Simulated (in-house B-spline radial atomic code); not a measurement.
# Ge³⁺: ionisation energy by several methods

Aim: the ionisation energy of Ge³⁺ by several methods, each as the difference of two self-consistent energies (Ge³⁺ and the next ion, [Ar] 3d10).

Method: scalar-relativistic (X2C), several functionals, spin-polarised, exact exchange averaged over the configuration; spherical all-electron atom at the radial basis limit. Code: in-house B-spline radial atomic code version 1.

### Step 1. The system

- element: germanium (Z = 32)
- charge: +3
- electrons: 29
- configuration: [Ar] 3d10 4s1
- nucleus: Fermi, rms radius 4.074 fm

The outer shells:

[Ar] 3d10 4s1
```
[Ar] core
3d [↑↓][↑↓][↑↓][↑↓][↑↓]
4s [↑ ]
```

Where spins are not typed, each open shell is filled with up spins first.

### Step 2. B3LYP, a global hybrid

Settings of the run:

```ini
Z = 32
electrons = 29.0
configuration = [Ar] 3d10 4s1
hamiltonian = x2c
method = b3lyp
spin_polarised = True
nucleus = fermi
rms_radius = 4.0742
mass_number = 74
atomic_mass = 73.92117776
speed_of_light = 137.035999084
exact_exchange = averaged over the configuration
```

Launch:

```console
$ python run_scf.py task.json out
```

task.json lists these runs, among others, and the program works through them in turn.

### Step 3. ωB97X, a range-separated hybrid

Settings: those of step 2 with these lines changed.

```diff
@@ -4,3 +4,3 @@
 hamiltonian = x2c
-method = b3lyp
+method = wb97x
 spin_polarised = True
```

### Step 4. BHandHLYP, a global hybrid

Settings: those of step 3 with these lines changed.

```diff
@@ -4,3 +4,3 @@
 hamiltonian = x2c
-method = wb97x
+method = bhandhlyp
 spin_polarised = True
```

### Step 5. PBE0, a global hybrid

Settings: those of step 4 with these lines changed.

```diff
@@ -4,3 +4,3 @@
 hamiltonian = x2c
-method = bhandhlyp
+method = pbe0
 spin_polarised = True
```

### Step 6. TPSSh, a global hybrid

Settings: those of step 5 with these lines changed.

```diff
@@ -4,3 +4,3 @@
 hamiltonian = x2c
-method = pbe0
+method = tpssh
 spin_polarised = True
```

### Step 7. r2SCAN0, a global hybrid

Settings: those of step 6 with these lines changed.

```diff
@@ -4,3 +4,3 @@
 hamiltonian = x2c
-method = tpssh
+method = r2scan0
 spin_polarised = True
```

Q: The tabulated ionisation energy is 45.7155 ± 0.0012 eV (measured; NIST Atomic Spectra Database). What does each method give, and which comes nearest?

As calculated:

| method | rung | total energy (hartree) | ΔSCF (eV) | −ε highest (eV) | ΔSCF less tabulated (eV) |
| --- | --- | --- | --- | --- | --- |
| B3LYP | global hybrid | -2096.7093 | 46.786 | 42.262 (4s up) | +1.071 |
| BHandHLYP | global hybrid | -2096.6492 | 46.217 | 43.350 (4s up) | +0.502 |
| PBE0 | global hybrid | -2096.4082 | 46.285 | 42.205 (4s up) | +0.570 |
| TPSSh | global hybrid | -2096.6298 | 46.137 | 41.444 (4s up) | +0.421 |
| r2SCAN0 | global hybrid | -2096.6113 | 46.078 | 42.523 (4s up) | +0.362 |
| ωB97X | range-separated hybrid | -2096.7329 | 45.632 | 44.505 (4s up) | -0.083 |

What this shows: Tables give 45.7155 ± 0.0012 eV (measured; NIST Atomic Spectra Database) for the ionisation energy. ωB97X misses by -0.083 eV, the least, and B3LYP by +1.071 eV (2.3 %), the most. Relativistic terms that these runs lack can be as large as the gaps between close methods, so the nearest may be so by luck. Spin-orbit coupling is left out.

**Sources of the measured values.**

From NIST Atomic Spectra Database: ionisation energy of Ge³⁺ 45.7155 eV.

Time and hardware: 6 timed runs behind this took 0.53 to 2.7 s of wall time each (median 0.7 s), on one thread (processor not recorded).
